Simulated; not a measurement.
**KTaO3 (Pm-3m): cell relaxations under several functionals from a Python script**

Wanted for KTaO3 (Pm-3m): cell relaxations under several functionals.

Computed with an electronic-structure code, driven from Python. The levels of theory stand in the script.

**The experiment to reproduce.**

Potassium tantalate is a framework of corner-sharing TaO₆ octahedra, with partly covalent Ta–O bonds and K⁺ in the cavities, and its cubic cell has a reported edge of 3.989 Å, a value quoted from earlier work [1]. The stiffness of this framework appears in the elastic constants from earlier Brillouin scattering: C₁₁ = 4.344 ± 0.049, C₁₂ = 1.027 ± 0.038 and C₄₄ = 0.990 ± 0.020, in 10¹¹ N/m² [2].

Against the oxygen cage, the polar transverse optic mode is soft. Inelastic neutron scattering on single crystals gives 2.6 meV near the zone centre at 10 K [3], and a squared frequency that saturates at about 6 meV² below 10 K [2], or about 2.4 meV. Zero-point motion and anharmonicity stiffen this mode, so a static harmonic calculation can place it too low or even make it unstable.

The same softness makes the permittivity large: about 4000 at 10 K in an oxygen-annealed ceramic made from powder with 2 mol% K excess [4], and about 5700 at low temperature for a (111) substrate under EuO [5]. The latter is derived from carrier density against gate voltage, in a parallel-plate approximation, and is higher than capacitance measurements on single crystals usually give (roughly 4000 to 4500). In the ceramics, larger grains are argued to raise the permittivity [4].

Calorimetry on crushed ceramics gives a specific heat rising from about 400 J/(K kg) at 300 K to about 500 J/(K kg) at 1000 K, within 10% [4].

Room-temperature photoluminescence of a pristine crystal peaks at 3.5 eV, assigned to near-band-edge emission [1]; this is an emission energy, not an absorption threshold.

Sources

[1] "Oxygen vacancy induced electronic structure modification of KTaO$_3$" (2020, arXiv:2005.13281)
[2] "Low energy phonon spectrum and its parameterization in pure KTaO3 under 80 K" (2000, arXiv:cond-mat/0009009)
[3] "The Broad Brillouin Doublet and CP of Ktao_3 : Second Sound vs. Two-Phonon Difference Scattering" (2000, arXiv:cond-mat/0009011)
[4] "Dense and single-phase KTaO$_{3}$ ceramics obtained by spark plasma sintering" (2023, arXiv:2308.14403)
[5] "Tunable superconductivity and its origin at KTaO3 interfaces" (2023, doi:10.1038/s41467-023-36309-2)

Compared below:

“Superconductivity in epitaxially grown LaVO3/KTaO3(111) heterostructures”, 2022, arxiv:2208.05712 quotes, for a bulk crystal of KTaO3: lattice constant a 3.989 Å.

How close the calculation comes is told below.

## (1) Starting point

Symmetry: Pm-3m, No. 221, cubic system. Conventional cell: a = 3.988 Å, b = 3.988 Å, c = 3.988 Å, α = 90.00°, β = 90.00°, γ = 90.00°. K (site symmetry m-3m) is surrounded by 12 O at 2.82 Å. Ta (site symmetry m-3m) has 6 O at 1.99 Å as nearest neighbours. O (site symmetry 4/mmm) is surrounded by 2 Ta at 1.99 Å and 4 K at 2.82 Å.

No structure file is read: the coordinates are typed or built in the script.

## (2) The code

Contents of ktao3_lattice.py:

```python
"""How the lattice of KTaO3 depends on the functional."""

import dft as az
import numpy as np

def edges_and_angles(cell):
    cell = np.asarray(cell)
    a, b, c = np.linalg.norm(cell, axis=1)
    cosines = cell[1] @ cell[2] / (b * c), cell[0] @ cell[2] / (a * c), cell[0] @ cell[1] / (a * b)
    return (a, b, c, *np.degrees(np.arccos(cosines)))


def main() -> None:
    ktao3 = (
        az.Lattice.of((3.9883, 0.0, 0.0), (0.0, 3.9883, 0.0), (0.0, 0.0, 3.9883))
        .atom("K", (0.5, 0.5, 0.5))
        .atom("Ta", (0.0, 0.0, 0.0))
        .atom("O", (0.5, 0.0, 0.0))
        .atom("O", (0.0, 0.5, 0.0))
        .atom("O", (0.0, 0.0, 0.5))
    )

    base = (
        ktao3.calculation()
        .kpoints(6, 6, 6)
        .occupations("Fixed")
        .basis(420)
        .relax(cell=True, force_tolerance=0.03, max_steps=40)
    )

    levels = [("r2scan", "rvv10"), ("pbe", "none"), ("r2scan", "d4"), ("revpbe", "d3bj")]
    print("level            a       b       c    alpha   beta  gamma  V/atom  steps")
    for name, dispersion in levels:
        seen = []
        run = base.functional(name, dispersion=dispersion).session().plan()
        done = run.execute(on_event=lambda e: seen.append(e) if e["event"] == "relax_step" else None)
        cell = done.lattice.cell_ang
        label = name if dispersion == "none" else f"{name}+{dispersion}"
        print("{:13s} {:7.4f} {:7.4f} {:7.4f} {:6.2f} {:6.2f} {:6.2f}".format(label, *edges_and_angles(cell)), f"{abs(np.linalg.det(cell)) / len(done.lattice.sites):7.3f} {len(seen):5d}")


if __name__ == "__main__":
    main()
```

## (3) Running it

Run with:

```sh
python ktao3_lattice.py
```

Output:

```text
level            a       b       c    alpha   beta  gamma  V/atom  steps
DeckWarning: basis.ecutwfc = 420 eV is below the records' recommended 500 eV, and the density's cutoff is lower with it unless basis.ecutrho_ratio is high enough to keep the records' density cutoff: compare with a run at a higher cutoff
r2scan+rvv10   3.9813  3.9813  3.9813  90.00  90.00  90.00  12.622     4
pbe            4.0244  4.0244  4.0244  90.00  90.00  90.00  13.035     6
r2scan+d4      3.9853  3.9853  3.9853  90.00  90.00  90.00  12.659     4
revpbe+d3bj    4.0073  4.0073  4.0073  90.00  90.00  90.00  12.870     6
```

(Warnings from the package without file and line.)

It took 47 s on 1 thread of Arm Neoverse V2, shared host; peak memory 0.54 GiB.

## (4) The runs side by side

One row for each of the 4 runs:

```tsv
run	functional	dispersion	energy (eV/atom)	final volume (Å³/atom)	pressure (GPa)	gap on the mesh (eV)	SCF cycles in all	CPU time (s)
1	r2scan	rvv10	-2639.0150	12.62	-0.03	2.63	22	16
2	pbe	none	-2635.6457	13.04	0.00	2.16	33	8.4
3	r2scan	d4	-2639.9346	12.66	-0.01	2.63	21	12
4	revpbe	d3bj	-2639.1980	12.87	0.00	2.23	30	8.2
```

Totals hang on method, basis and potentials, so only like runs compare.

## (5) Path of the relaxation of run 1

Relaxation path:

| step | energy from step 1 (eV/cell) | largest force component (eV/Å) | pressure (GPa) | volume (Å³) |
| --- | --- | --- | --- | --- |
| 1 | 0.0000 | 0.0000 | -1.14 | 63.44 |
| 2 | -0.0023 | 0.0000 | 0.34 | 63.01 |
| 3 | -0.0021 | 0.0000 | 0.00 | 63.11 |
| 4 | -0.0012 | 0.0000 | -0.03 | 63.11 |

Step 1 is the start. Step 4 repeats the geometry before it on a plane-wave basis chosen anew for that cell, so its energy need not be comparable with the rows above. The cutoff lies under the recommended one, as the log warns, so the cell and pressures carry a basis error.

|  | before | after | change |
| --- | --- | --- | --- |
| a (Å) | 3.988 | 3.981 | -0.2 % |
| b (Å) | 3.988 | 3.981 | -0.2 % |
| c (Å) | 3.988 | 3.981 | -0.2 % |
| volume (Å³/atom) | 12.69 | 12.62 | -0.5 % |
| shortest distance (Å) | 1.994 | 1.991 | -0.2 % |
| space group (0.01 Å) | Pm-3m | Pm-3m | same |

The run keeps the 48 symmetry operations of the start, so it could not have lowered the symmetry.

## (6) How the relaxation of run 4 went

Step by step:

```
step  E - E(step 1) (eV/cell)  largest force component (eV/Å)  pressure (GPa)  volume (Å³)
   1                   0.0000                          0.0000            2.81        63.44
   2                  -0.0039                          0.0000           -0.58        64.51
   3                  -0.0049                          0.0000           -0.01        64.33
   4                  -0.0080                          0.0000            0.08        64.33
   5                  -0.0080                          0.0000            0.00        64.35
   6                  -0.0082                          0.0000            0.00        64.35
```

Step 1 is the start. Steps 4, 6 each repeat the geometry before them on a plane-wave basis chosen anew, so the energy can jump there without any move.

|  | before | after | change |
| --- | --- | --- | --- |
| a (Å) | 3.988 | 4.007 | +0.5 % |
| b (Å) | 3.988 | 4.007 | +0.5 % |
| c (Å) | 3.988 | 4.007 | +0.5 % |
| volume (Å³/atom) | 12.69 | 12.87 | +1.4 % |
| shortest distance (Å) | 1.994 | 2.004 | +0.5 % |
| space group (0.01 Å) | Pm-3m | Pm-3m | same |

The run keeps the 48 symmetry operations of the start, so it could not have lowered the symmetry.

## (7) Outcome

| quantity | value |
| --- | --- |
| runs compared | 4 |
| KTaO3 (run 1): relaxed volume, space group | 12.62 Å³/atom, Pm-3m |
| KTaO3 (run 2): relaxed volume, space group | 13.04 Å³/atom, Pm-3m |
| KTaO3 (run 3): relaxed volume, space group | 12.66 Å³/atom, Pm-3m |
| KTaO3 (run 4): relaxed volume, space group | 12.87 Å³/atom, Pm-3m |

What this shows: Runs 1, 3: each has a cutoff under the recommended one, so what rests on them isn't a property of the system. From smallest to largest: r2SCAN+RVV10 (12.62 Å³ an atom, -0.5 % against the start), r2SCAN+D4 (12.66 Å³ an atom, -0.2 % against the start), revPBE+D3BJ (12.87 Å³ an atom, +1.4 % against the start) and PBE (13.04 Å³ an atom, +2.7 % against the start). The spread is 3.3 % in volume. In run 4, the volume grew by 1.4 % over 3 moves, and the space group stayed Pm-3m. What to keep in mind:
- The cutoff lies under the one recommended for these potentials in some of the runs.
- Spin is left out of this run.
- Forces vanish by symmetry, so the ions can't move, and the end may be a saddle.
- Spin-orbit coupling, which matters for elements this heavy, is left out. Measured lattice constant a of KTaO3: 3.989 Å (quoted in “Superconductivity in epitaxially grown LaVO3/KTaO3(111) heterostructures”, 2022, arxiv:2208.05712). This calculation gives 4.007 Å (+0.5 %). 2 values of this kind are on record in papers (3.988 to 3.989 Å); this one was drawn at random among those near their median. That is the cell relaxed with revPBE+D3(BJ). The calculation is for a static lattice.
